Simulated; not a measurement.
**AlCl₃H₄OSi: a spread of methods and bases**

Aim: run AlCl₃H₄OSi under a spread of inputs, and see what each costs and gives.

The runs use an electronic-structure code, Gaussian basis; the settings change from run to run.

2 further runs of the same task are left out: 2 that didn't finish.

## Step 1: The molecule

An earlier PBE0-D4 in a triple-zeta def2 set relaxation fixed the geometry.

10 atoms, charge 0, spin multiplicity 1.

Atoms are counted from 1 here; the program's logs count them from 0.

Bond lengths: Si1–O2 1.716 Å, Si1–H7 1.480 Å, Si1–H8 1.475 Å, Si1–H9 1.471 Å, O2–Al3 1.913 Å, O2–H10 0.965 Å, Al3–Cl4 2.112 Å, Al3–Cl5 2.111 Å, Al3–Cl6 2.099 Å. Angles: O2–Si1–H7 104.5°, O2–Si1–H8 109.0°, O2–Si1–H9 104.8°, H7–Si1–H8 111.2°, H7–Si1–H9 113.0°, H8–Si1–H9 113.7°, Si1–O2–Al3 127.3°, Si1–O2–H10 118.5°, Al3–O2–H10 111.3°, O2–Al3–Cl4 99.4°, O2–Al3–Cl5 97.7°, O2–Al3–Cl6 104.7°, Cl4–Al3–Cl5 117.9°, Cl4–Al3–Cl6 115.2°, Cl5–Al3–Cl6 117.0°.

## Step 2: BHLYP/6-31++G**

Set apart from the defaults: charge +1, multiplicity 2, a grid of angular degree 11.

in.yaml reads:

```yaml
crystal:
  periodic: [false, false, false]
  atoms:
    - {symbol: Si, position_ang: [0.389210, -1.328996, 0.832079]}
    - {symbol: O, position_ang: [0.651098, 0.141552, -0.012453]}
    - {symbol: Al, position_ang: [-0.674234, 1.298417, -0.763572]}
    - {symbol: Cl, position_ang: [-2.153236, -0.133353, -1.236692]}
    - {symbol: Cl, position_ang: [0.490988, 2.075101, -2.343899]}
    - {symbol: Cl, position_ang: [-1.172236, 2.619518, 0.789668]}
    - {symbol: H, position_ang: [1.644408, -1.553057, 1.583492]}
    - {symbol: H, position_ang: [0.152589, -2.408196, -0.145491]}
    - {symbol: H, position_ang: [-0.763341, -1.059893, 1.706313]}
    - {symbol: H, position_ang: [1.517754, 0.297805, -0.406545]}
basis:
  gaussian: {orbitals: "6-31++G**", final_grid: {core_spheres: 5, valence_spheres: 4, degree: 11}}
total_charge: 1
magnetization: {spin_polarized: true, initial_magnetization: 1}
hamiltonian: {xc: {name: BHLYP}}
output: {forces: true}
```

Launch:

```console
$ dft run in.yaml --threads 2 --pin off --events-out ev --progress --plain --max-ram 32768MiB --backend cpu
```

The log of the run, shortened:

```text
Functional definition: BHLYP
  name "BHLYP"
  cite "Becke, J. Chem. Phys. 98, 1372 (1993) doi:10.1063/1.464304"
  cite "Becke, Phys. Rev. A 38, 3098 (1988) doi:10.1103/PhysRevA.38.3098"
  cite "Lee, Yang & Parr, Phys. Rev. B 37, 785 (1988) doi:10.1103/PhysRevB.37.785"
[...]
1342 factors; integrals over basis functions are off by at most 1.0e-3 eV
[...]
mean field -54148.74356973 eV, -1989.9296228510 hartree, gradient 1.6e-5 eV, S^2 0.761545; 6 other end points of the search recorded, 0 dependent functions left out
[...]
reference -54148.74387263 eV, -1989.9296339825 hartree; 45, 44 occupied and 113, 114 virtual orbitals, 1342 factors
Total energy: -54148.74387263 eV, -1989.9296339825 hartree
Atom 0 at     0.389210    -1.328996     0.832079 Å, force     0.332612    -1.468429     0.999354 eV/Å
Atom 1 at     0.651098     0.141552    -0.012453 Å, force    -0.288391     1.117500    -0.795404 eV/Å
Atom 2 at    -0.674234     1.298417    -0.763572 Å, force     0.968374    -0.838200    -0.239070 eV/Å
Atom 3 at    -2.153236    -0.133353    -1.236692 Å, force    -0.249086     0.321455    -0.012306 eV/Å
Atom 4 at     0.490988     2.075101    -2.343899 Å, force    -0.319924     0.183996     0.100529 eV/Å
Atom 5 at    -1.172236     2.619518     0.789668 Å, force    -0.270437     0.263782     0.100163 eV/Å
Atom 6 at     1.644408    -1.553057     1.583492 Å, force    -0.293073     0.130630    -0.193515 eV/Å
Atom 7 at     0.152589    -2.408196    -0.145491 Å, force    -0.029454     0.335712     0.080122 eV/Å
Atom 8 at    -0.763341    -1.059893     1.706313 Å, force     0.143336     0.085192    -0.238225 eV/Å
Atom 9 at     1.517754     0.297805    -0.406545 Å, force     0.006042    -0.131637     0.198352 eV/Å
Dipole moment:     0.433517    -0.338058     0.311927 e Å
```

Run time: 25 s. Hardware: 2 threads, shared host; peak memory 0.69 GiB.

Largest force 1.807 eV/Å, ⟨S²⟩ 0.762.

## Step 3: B2GP-PLYP/aug-cc-pVTZ

Options: charge +1, multiplicity 2, density fitting with def2-universal-jkfit.

in.yaml, as its differences from that of step 2:

```diff
@@ -14,6 +14,6 @@
 basis:
-  gaussian: {orbitals: "6-31++G**", final_grid: {core_spheres: 5, valence_spheres: 4, degree: 11}}
+  gaussian: {orbitals: aug-cc-pVTZ, fitting: {mean_field: def2-universal-jkfit}}
 total_charge: 1
 magnetization: {spin_polarized: true, initial_magnetization: 1}
-hamiltonian: {xc: {name: BHLYP}}
+hamiltonian: {xc: {name: B2GP-PLYP}}
 output: {forces: true}
```

Launch:

```console
$ dft run in.yaml --threads 2 --pin off --events-out ev --progress --plain --max-ram 32768MiB --backend cuda --devices 0, --max-vram 18GiB
```

The log of the run, shortened:

```text
Functional definition: B2GP-PLYP
  name "B2GP-PLYP"
  cite "Karton, Tarnopolsky, Lamère, Schatz & Martin, J. Phys. Chem. A 112, 12868 (2008) doi:10.1021/jp801805p"
  cite "Becke, Phys. Rev. A 38, 3098 (1988) doi:10.1103/PhysRevA.38.3098"
  cite "Lee, Yang & Parr, Phys. Rev. B 37, 785 (1988) doi:10.1103/PhysRevB.37.785"
[...]
789 factors; integrals over basis functions are off by at most 1.1e0 eV
[...]
mean field -54119.18357075 eV, -1988.8433129248 hartree, gradient 5.0e-7 eV, S^2 0.763441; 8 other end points of the search recorded, 0 dependent functions left out
26 core orbitals not correlated: weight in the atoms' cores, before any rotation towards them, 1.000 or more for the frozen orbitals, at most 0.000 for the correlated occupied ones
reference -54119.18374210 eV, -1988.8433192221 hartree; 19, 18 occupied and 343, 344 virtual orbitals, 789 factors
[...]
Atom 0 at     0.389210    -1.328996     0.832079 Å, force     0.476469    -1.185886     0.944663 eV/Å
Atom 1 at     0.651098     0.141552    -0.012453 Å, force    -0.518880     0.836049    -0.743962 eV/Å
Atom 2 at    -0.674234     1.298417    -0.763572 Å, force     1.288476     0.412716     0.829253 eV/Å
Atom 3 at    -2.153236    -0.133353    -1.236692 Å, force    -0.615244    -0.006758    -0.092626 eV/Å
Atom 4 at     0.490988     2.075101    -2.343899 Å, force    -0.279698     0.087642    -0.080128 eV/Å
Atom 5 at    -1.172236     2.619518     0.789668 Å, force    -0.220353    -0.466733    -0.626822 eV/Å
Atom 6 at     1.644408    -1.553057     1.583492 Å, force    -0.218164     0.086940    -0.146091 eV/Å
Atom 7 at     0.152589    -2.408196    -0.145491 Å, force    -0.060767     0.239000    -0.005327 eV/Å
Atom 8 at    -0.763341    -1.059893     1.706313 Å, force     0.036519     0.093694    -0.212031 eV/Å
Atom 9 at     1.517754     0.297805    -0.406545 Å, force     0.111640    -0.096664     0.133071 eV/Å
Dipole moment:     0.334599    -0.630344     0.000664 e Å
```

It took 23 s on 1 × H100 (card shared with other runs) with 2 threads, shared host; peak host memory 1.7 GiB.

Largest force 1.589 eV/Å, ⟨S²⟩ 0.763.

## Step 4: B97M-V/def2-TZVPD

Options: atoms shaken by 0.08 Å, high accuracy.

in.yaml reads:

```yaml
crystal:
  periodic: [false, false, false]
  atoms:
    - {symbol: Si, position_ang: [0.457761, -1.260637, 0.760432]}
    - {symbol: O, position_ang: [0.527075, 0.054170, -0.054493]}
    - {symbol: Al, position_ang: [-0.510919, 1.268660, -0.810370]}
    - {symbol: Cl, position_ang: [-2.179581, -0.249258, -1.156864]}
    - {symbol: Cl, position_ang: [0.467552, 2.080089, -2.251577]}
    - {symbol: Cl, position_ang: [-1.266784, 2.637222, 0.717032]}
    - {symbol: H, position_ang: [1.744201, -1.518182, 1.563003]}
    - {symbol: H, position_ang: [0.284223, -2.412604, -0.029614]}
    - {symbol: H, position_ang: [-0.760683, -1.136090, 1.625433]}
    - {symbol: H, position_ang: [1.328527, 0.323152, -0.374775]}
basis:
  gaussian: {orbitals: def2-TZVPD}
hamiltonian: {xc: {name: B97M-V}}
accuracy: high
output: {forces: true}
```

Launch:

```console
$ dft run in.yaml --threads 2 --pin off --events-out ev --progress --plain --max-ram 32768MiB --backend cpu
```

The log of the run, shortened:

```text
Functional definition: B97M-V
  name "B97M-V"
  cite "Mardirossian & Head-Gordon, J. Chem. Phys. 142, 074111 (2015) doi:10.1063/1.4907719"
  cite "Becke, J. Chem. Phys. 107, 8554 (1997) doi:10.1063/1.475007"
  cite "Vydrov & Van Voorhis, J. Chem. Phys. 133, 244103 (2010) doi:10.1063/1.3521275"
  # Of w^i u^j: cxij and so on, Table III.
[...]
  gx(w, u) = cx00 + cx01*u + cx02*u^2 + (cx10 + cx11*u)*w
  gss(w, u) = css00 + css02*u^2 + css10*w + (css32*w^3 + css42*w^4)*u^2
  gos(w, u) = cos00 + cos01*u + cos03*u^3 + cos10*w + cos32*w^3*u^2
[...]
      + integral(e_c_pw_mod_opposite_spin*gos(b97_w_opposite, b97_u_opposite)) + vv10(b, c)
4767 factors; integrals over basis functions are off by at most 7.1e-9 eV
[...]
mean field -54149.79736561 eV, -1989.9683491352 hartree, gradient 6.2e-8 eV, S^2 0.000000; 0 other end points of the search recorded, 0 dependent functions left out
[...]
Atom 0 at     0.457761    -1.260637     0.760432 Å, force    -0.839241    -4.817260     4.922096 eV/Å
Atom 1 at     0.527075     0.054170    -0.054493 Å, force    -0.939713     3.074165    -1.205043 eV/Å
Atom 2 at    -0.510919     1.268660    -0.810370 Å, force    -6.011846    -0.633063     2.780131 eV/Å
Atom 3 at    -2.179581    -0.249258    -1.156864 Å, force     1.158751     1.005925     0.001287 eV/Å
Atom 4 at     0.467552     2.080089    -2.251577 Å, force     2.196100     1.427523    -2.886387 eV/Å
Atom 5 at    -1.266784     2.637222     0.717032 Å, force     0.633461    -0.705393    -0.672056 eV/Å
Atom 6 at     1.744201    -1.518182     1.563003 Å, force    -0.638728     0.617043    -0.525460 eV/Å
Atom 7 at     0.284223    -2.412604    -0.029614 Å, force    -0.051441    -0.939617    -1.070558 eV/Å
Atom 8 at    -0.760683    -1.136090     1.625433 Å, force     0.587865     0.090076    -0.123928 eV/Å
Atom 9 at     1.328527     0.323152    -0.374775 Å, force     3.904793     0.880602    -1.220082 eV/Å
Dipole moment:     1.138003    -0.504015     0.125953 e Å
```

It took 2.8 min on 2 threads, shared host; peak memory 3 GiB.

Largest force 6.938 eV/Å, dipole 6.01 D.

## Step 5: RPBE/ANO-RCC-VTZP

Options: charge +1, multiplicity 2.

in.yaml reads:

```yaml
crystal:
  periodic: [false, false, false]
  atoms:
    - {symbol: Si, position_ang: [0.389210, -1.328996, 0.832079]}
    - {symbol: O, position_ang: [0.651098, 0.141552, -0.012453]}
    - {symbol: Al, position_ang: [-0.674234, 1.298417, -0.763572]}
    - {symbol: Cl, position_ang: [-2.153236, -0.133353, -1.236692]}
    - {symbol: Cl, position_ang: [0.490988, 2.075101, -2.343899]}
    - {symbol: Cl, position_ang: [-1.172236, 2.619518, 0.789668]}
    - {symbol: H, position_ang: [1.644408, -1.553057, 1.583492]}
    - {symbol: H, position_ang: [0.152589, -2.408196, -0.145491]}
    - {symbol: H, position_ang: [-0.763341, -1.059893, 1.706313]}
    - {symbol: H, position_ang: [1.517754, 0.297805, -0.406545]}
basis:
  gaussian: {orbitals: ANO-RCC-VTZP}
total_charge: 1
magnetization: {spin_polarized: true, initial_magnetization: 1}
hamiltonian: {xc: {name: RPBE}}
output: {forces: true}
```

Launched as before.

The log of the run, shortened:

```text
Functional definition: RPBE
  name "RPBE"
  cite "Hammer, Hansen & Nørskov, Phys. Rev. B 59, 7413 (1999) doi:10.1103/PhysRevB.59.7413"
  cite "Perdew, Burke & Ernzerhof, Phys. Rev. Lett. 77, 3865 (1996) doi:10.1103/PhysRevLett.77.3865"
[...]
2139 factors; their error is unknown
[...]
mean field -54296.81688171 eV, -1995.3712166985 hartree, gradient 5.9e-6 eV, S^2 0.752107; 10 other end points of the search recorded, 0 dependent functions left out
[...]
reference -54296.81694770 eV, -1995.3712191236 hartree; 45, 44 occupied and 211, 212 virtual orbitals, 2139 factors
Total energy: -54296.81694770 eV, -1995.3712191236 hartree
Relativity: scalar
Atom 0 at     0.389210    -1.328996     0.832079 Å, force     0.327362    -1.353618     0.911811 eV/Å
Atom 1 at     0.651098     0.141552    -0.012453 Å, force    -0.354962     1.034309    -0.513876 eV/Å
Atom 2 at    -0.674234     1.298417    -0.763572 Å, force     0.551571    -0.479693     0.139284 eV/Å
Atom 3 at    -2.153236    -0.133353    -1.236692 Å, force    -0.621449    -0.146466    -0.222430 eV/Å
Atom 4 at     0.490988     2.075101    -2.343899 Å, force     0.114309     0.384226    -0.494121 eV/Å
Atom 5 at    -1.172236     2.619518     0.789668 Å, force    -0.310382     0.522307     0.359294 eV/Å
Atom 6 at     1.644408    -1.553057     1.583492 Å, force     0.100345     0.033707     0.045631 eV/Å
Atom 7 at     0.152589    -2.408196    -0.145491 Å, force    -0.101460    -0.077380    -0.215142 eV/Å
Atom 8 at    -0.763341    -1.059893     1.706313 Å, force    -0.232843     0.131742     0.041577 eV/Å
Atom 9 at     1.517754     0.297805    -0.406545 Å, force     0.527509    -0.049134    -0.052027 eV/Å
Dipole moment:     0.467191    -0.367610     0.189648 e Å
```

It took 74 s on 2 threads, shared host; peak memory 1.1 GiB.

Largest force 1.665 eV/Å, ⟨S²⟩ 0.752.

(Continued in part 2 of 2.)

Hardware for the timed runs behind this: 2 threads (processor not recorded), plus one NVIDIA H100 GPU for one of the runs. Some GPUs were shared with other jobs. The program was a development build.
